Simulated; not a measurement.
# CsGdC: from a guess to a relaxed structure

The task: take a trial cell of CsGdC to zero force and stress.

Method: DFT PBE, scalar-relativistic, plane waves, PAW.

1 further run of the same task is left out (it didn't finish).

### Step 1. The starting structure

The structure is hexagonal, space group P-6m2 (No. 187). Conventional cell: a = 4.916 Å, b = 4.916 Å, c = 5.420 Å, α = 90.00°, β = 90.00°, γ = 120.00°. Cs (site symmetry -6m2) has 6 Gd at 3.92 Å and 6 C at 3.92 Å as nearest neighbours. Around Gd (site symmetry -6m2) lie 3 C at 2.84 Å. C (site symmetry -6m2) is surrounded by 3 Gd at 2.84 Å and 6 Cs at 3.92 Å.

Structure file:

```cif
data_structure
_symmetry_space_group_name_H-M 'P-6m2'
_symmetry_Int_Tables_number 187
_cell_length_a 4.9163
_cell_length_b 4.9163
_cell_length_c 5.4197
_cell_angle_alpha 90.000
_cell_angle_beta 90.000
_cell_angle_gamma 120.000
_cell_volume 113.45
loop_
_atom_site_label
_atom_site_type_symbol
_atom_site_symmetry_multiplicity
_atom_site_Wyckoff_symbol
_atom_site_fract_x
_atom_site_fract_y
_atom_site_fract_z
_atom_site_occupancy
Cs1 Cs 1 e 0.66667 0.33333 0.00000 1
Gd1 Gd 1 b 0.00000 0.00000 0.50000 1
C1 C 1 d 0.33333 0.66667 0.50000 1
```

The cell is invented: species swapped into a database cell of BaAlSn (P-6m2, No. 187), with Cs on the Ba sites, Gd on the Al sites and C on the Sn sites. Its size is a rough estimate.

### Step 2. A first look at the guess

input.yaml

```yaml
crystal:
  lattice:
    - [4.9162987, 0.0, 0.0]
    - [-2.45814935, 4.25763957, 0.0]
    - [0.0, 0.0, 5.41974644]
  atoms:
    - { symbol: Cs, position: [0.66666667, 0.33333333, 0.0] }
    - { symbol: Gd, position: [0.0, 0.0, 0.5], spin: 7.0 }
    - { symbol: C, position: [0.33333333, 0.66666667, 0.5] }
basis:
  ecutwfc: 420
kpoints:
  mp_grid: { grid: [6, 6, 4] }
hamiltonian:
  xc: pbe
scf:
  occupations: { method: gaussian, width: 0.1 }
  lower_state_search: "off"
output:
  forces: true
  stress: true
  eigenvalues: true
  populations: true
magnetization:
  spin_polarized: true
```

Started as:

```console
$ dft run input.yaml --threads 1 --pin off --max-ram 2560MiB --backend cpu --events-out ev --progress --plain --runs-dir out
```

What it wrote, cut to the lines that bear on the results:

```text
Warning: RAYON_NUM_THREADS=1 ignored (pool sized by the plan → 1); use --threads N
Gd: projections on atomic orbitals take those of the free atom [Kr 4d10] 4f7 5s2 5p6 5d1 6s2, of charge +0.00 (hamiltonian.pseudopotentials.projection_atoms); the dataset's partial waves leave at most 2.5e-4 of an orbital's norm unspanned inside its sphere
[...]
Pseudopotentials: kind: paw
Pseudopotential: Cs, paw, valence charge 9, recommended cutoff 420 eV (normal), Cs.paw
Pseudopotential: Gd, paw, valence charge 18, recommended cutoff 420 eV (normal), Gd.paw
Pseudopotential: C, paw, valence charge 4, recommended cutoff 420 eV (normal), C.paw
Functional definition: PBE
[...]
Crystal: 3 atoms, lattice volume = 113.445 Å³
[...]
E sigma→0 (E₀):  -15250.354660 eV
Entropy (-TS):   -0.018369 eV (-6.123 meV/atom)
Fermi energy:    6.180932 eV
[...]
--- Forces (eV/Å), atoms counted from 1 ---
  atom   1  Cs    -0.00000000     0.00000000     0.00000000
  atom   2  Gd    -0.00000000     0.00000000     0.00000000
  atom   3  C      0.00000000     0.00000000     0.00000000
[...]
--- Stress (GPa, compression-positive) ---
      -10.392480      -0.000000       0.000000
       -0.000000     -10.392480       0.000000
        0.000000       0.000000       0.741509
  P = ⅓ Tr σ = -6.6812 GPa (-66.812 kbar)
--- Band table (eV; the first three rows and the last of 42) ---
[... band rows left out ...]
[...]
--- Löwdin populations: 3 sites ---
  site symbol       q [e]    m [muB]
     0     Cs      8.3572     0.0811
     1     Gd     17.5484     7.3645
     2      C      4.9124    -0.4723
  spilling = 0.005871 (of n_electrons = 31.000000)
```

It took 23 s on 1 thread of Arm Neoverse V2, shared host; peak memory 0.4 GiB.

Site by site:

```
atom  moment in the atom's sphere (μB)  Löwdin electrons
 Cs1                              0.06              8.36
 Gd2                              6.93             17.55
  C3                             -0.35              4.91
```

The Löwdin counts miss 0.18 of the 31 electrons, which the atomic orbitals do not span, so they are no charges.

The probe gives pressure -6.7 GPa, largest force 0.00 eV/Å, gap on this mesh none (metal). A guess like this is first relaxed loosely on the coarse mesh.

[end of part 1 of 3]
